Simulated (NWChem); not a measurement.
# RbNa (SMILES [Na][Rb]): levels of theory compared

Wanted: a comparison of 3 runs (TDA-BeckeHandH/def2-TZVP, EOM-CCSD/6-31G*/SBKJC-VDZ, CCSD(T)/6-31G*/LANL2DZ) of RbNa. 

Program for the calculation: NWChem 7.3.0.

**What is known from experiment.**

For ²³Na⁸⁷Rb in its X ¹Σ⁺ ground state, two-photon Raman (STIRAP) spectroscopy of ultracold molecules at 335.2 G gives binding energies of 149.20997 ± 0.00009 THz for v = 0, J = 0 and 146.03718 ± 0.00009 THz for v = 1, J = 0 [1]. Both are measured from separated Na and Rb atoms, each in F = 1, M_F = 1 at that field, and the wavelength meter sets the uncertainty [1]. Their difference puts the first vibrational interval at 3.17279 THz.

Microwave and Raman spectra of the same species give a v = 0 rotational constant of 2.0896628 ± 0.0000004 GHz [1]. The hyperfine fit yields nuclear quadrupole couplings (eqQ) of −3.048 ± 0.013 MHz for ⁸⁷Rb and −0.139 ± 0.040 MHz for ²³Na, and a scalar nuclear spin–spin coupling c₄ of 6.56 ± 0.23 kHz, with the very small constants c_Na, c_Rb and c₃ held at literature values [1]. A static calculation at the potential minimum should give a well depth larger than the v = 0 binding energy by the zero-point energy, roughly 1.6 THz, and a rotational constant slightly above the v = 0 value.

Sources

[1] "High-resolution Internal State Control of Ultracold $^{23}$Na$^{87}$Rb Molecules" (2018, arXiv:1801.00108)

This is context; the session makes no direct comparison.

**1. The structure to begin with**

The species is RbNa (2 atoms), meant as a singlet with charge 0. SMILES: `[Na][Rb]`. The shape comes from GFN2-xTB, which is rough for such elements, and wasn't checked as a minimum.

Bond lengths: Na1–Rb2 3.278 Å.

**2. The vertical excitations at TDA-BeckeHandH/def2-TZVP (core potential) (run 1)**

m1.nw

```
start m1
title "NaRb"
memory stack 880 mb heap 220 mb global 1100 mb

geometry noautosym nocenter noautoz
   Na     0.000000     0.000000     0.000000
   Rb     0.000000     0.000000     3.278080
end

basis spherical bse
   Na library def2-TZVP
   Rb library def2-TZVP
end

ecp bse
   Rb library def2-TZVP
end

dft
   xc beckehandh
   grid fine
   direct
   maxiter 200
   mulliken
   print low
end

tddft
   cis
   nroots 8
   notriplet
   cdspectrum
end

task tddft energy
```

Run with:

```bash
nwchem m1.nw > m1.out
```

What it wrote:

```text
[...]
 d= 0,ls=0.0,diis     1   -185.5374509787 -2.02D+02  5.66D-03  6.58D-02     0.5
[...]
 d= 0,ls=0.0,diis     6   -185.5414098642 -4.07D-08  6.93D-06  3.45D-09     1.6
         Total DFT energy =     -185.541409864168
      One electron energy =     -299.475412268665
           Coulomb energy =      115.230941537487
    Exchange-Corr. energy =      -17.278412327961
 Nuclear repulsion energy =       15.981473194971
[...]
         Spin multiplicity :       1
[...]
              XC Information
              --------------
    Becke half-and-half Method XC Potential
              Hartree-Fock (Exact) Exchange   0.50
                 Slater Exchange Functional   0.50 local
     Perdew 1991 LDA Correlation Functional   0.50 local
[...]
         Wavefunction type : Restricted singlets
          No. of electrons :      20
[...]
  Root   1 singlet a              0.072014096 a.u.                1.9596 eV
[...]
     Dipole Oscillator Strength                    0.9518646311
[...]
     Total Oscillator Strength                     0.9518652793
[...]
  Root   2 singlet a              0.082506710 a.u.                2.2451 eV
[...]
  Root   5 singlet a              0.098571322 a.u.                2.6823 eV
[...]
  Root   6 singlet a              0.098571322 a.u.                2.6823 eV
[...]
  Root   7 singlet a              0.103821947 a.u.                2.8251 eV
[...]
     Dipole Oscillator Strength                    0.0000000000
[...]
     Total Oscillator Strength                     0.0000005861
[...]
  Root   8 singlet a              0.103821972 a.u.                2.8251 eV
[...]
     Dipole Oscillator Strength                    0.0000000000
[...]
     Total Oscillator Strength                     0.0000005861
[...]
```

It took 25 s on 1 thread of Intel Xeon Platinum 8488C (Sapphire Rapids), shared host; peak memory 0.11 GiB.

The roots found:

```
excited state  energy (eV)  strength      label
            1        1.960    0.9519  singlet a
            2        2.245    0.6260  singlet a
            3        2.245    0.6260  singlet a
            4        2.580    0.0751  singlet a
            5        2.682    0.1480  singlet a
            6        2.682    0.1480  singlet a
            7        2.825    0.0000  singlet a
            8        2.825    0.0000  singlet a
```

**3. The vertical excitations at EOM-CCSD/6-31G(d)/SBKJC-VDZ (core potential, spherical functions) (run 2)**

mol.nw

```
start mol
memory 2200 mb
charge 0

geometry noautosym nocenter noautoz
  Na       0.000000       0.000000       0.000000
  Rb       0.000000       0.000000       3.278080
end

basis spherical bse
  * library 6-31G* except Rb
  Rb library SBKJC-VDZ
end

ecp bse
  Rb library SBKJC-VDZ
end

scf
  maxiter 60
  print low
end

tce
  scf
  ccsd
  freeze core 1
  maxiter 100
  nroots 3
end

task tce energy
```

Run with:

```bash
nwchem mol.nw > mol.out
```

What it wrote:

```text
[...]
  functions       =    26
[...]
  wavefunction    = RHF
[...]
         Total SCF energy =   -161.970879547160
      One-electron energy =   -231.738418573986
      Two-electron energy =     67.991819782941
 Nuclear repulsion energy =      1.775719243886
        Time for solution =      0.5s
[...]
         Wavefunction type : Restricted Hartree-Fock
          No. of electrons :    12
[...]
         Spin multiplicity : singlet
[...]
 CCSD total energy / hartree       =      -161.996938794846130
[...]
```

It took 7.8 s on 1 thread of Intel Xeon Platinum 8488C (Sapphire Rapids), shared host; peak memory 0.17 GiB.

The roots found:

```
excited state  energy (eV)  label
            1        1.603      a
            2        2.129      a
            3        2.129      a
```

**4. A single-point energy at CCSD(T)/6-31G(d)/LANL2DZ (core potential, Cartesian functions) (run 3)**

m1.nw

```
START m1
TITLE "NaRb"
memory 2200 mb

GEOMETRY noautosym nocenter noautoz
 Na    0.000000    0.000000    0.000000
 Rb    0.000000    0.000000    3.278080
END

BASIS "ao basis"
 * library 6-31G* except Rb
 Rb library "lanl2dz ecp"
END

ECP
 Rb library "lanl2dz ecp"
END

SCF
 maxiter 60
 print medium
END

CCSD
 maxiter 50
 thresh 1e-08
END

TASK ccsd(t)
```

Run with:

```bash
nwchem m1.nw > m1.out
```

What it wrote:

```text
[...]
 **** WARNING Zero Coefficient **** on atom "              Rb"
 angular momentum value: 0  standard basis set name: "lanl2dz ecp"
 input line that generated warning:
   637:       0.0366000              0.0000000              1.1136477
[...]
  functions       =    31
[...]
  wavefunction    = RHF
[...]
         Total SCF energy =   -185.414541422748
      One-electron energy =   -299.192735203987
      Two-electron energy =     97.796720586268
 Nuclear repulsion energy =     15.981473194971
        Time for solution =      1.1s
[...]
 Total MP2 energy:           -185.433113874179952
[...]
             energy      energy      error      ampl     ampl      Block
                                                time     time      time
[...]
 Total CCSD energy:           -185.441508771481665
[...]
 Total CCSD+T(CCSD) energy:           -185.441767237902582
[...]
 Total CCSD(T) energy:                -185.441764280240847
[...]
```

It took 6 s on 1 thread of Intel Xeon Platinum 8488C (Sapphire Rapids), shared host; peak memory 0.11 GiB.

**5. All runs side by side**

```
run                                                            level  core potential  integration grid  SCF iteration cap  energy (Eh)  lowest excitation energy (eV)  wall time
  1                        TDA-BeckeHandH/def2-TZVP (core potential)       def2-TZVP              fine                200  -185.541410                           1.96       25 s
  2  EOM-CCSD/6-31G*/SBKJC-VDZ (core potential, spherical functions)       SBKJC-VDZ                 –                 60  -161.996939                           1.60      7.8 s
  3     CCSD(T)/6-31G*/LANL2DZ (core potential, Cartesian functions)     lanl2dz ecp                 –                 60  -185.441764                              –        6 s
```

**6. Summary of results**

| quantity | value |
| --- | --- |
| run 3: total energy | -185.44176 Eh |
| run 3: HOMO energy (Hartree–Fock orbitals) | -3.96 eV |
| run 3: LUMO energy (Hartree–Fock orbitals) | 0.06 eV |
| run 3: HOMO–LUMO gap (Hartree–Fock orbitals) | 4.02 eV |
| run 3: correlation energy | -27.2 mEh |
| run 3: (T) correction | -0.26 mEh |

All runs together took 39 s, the longest 25 s.
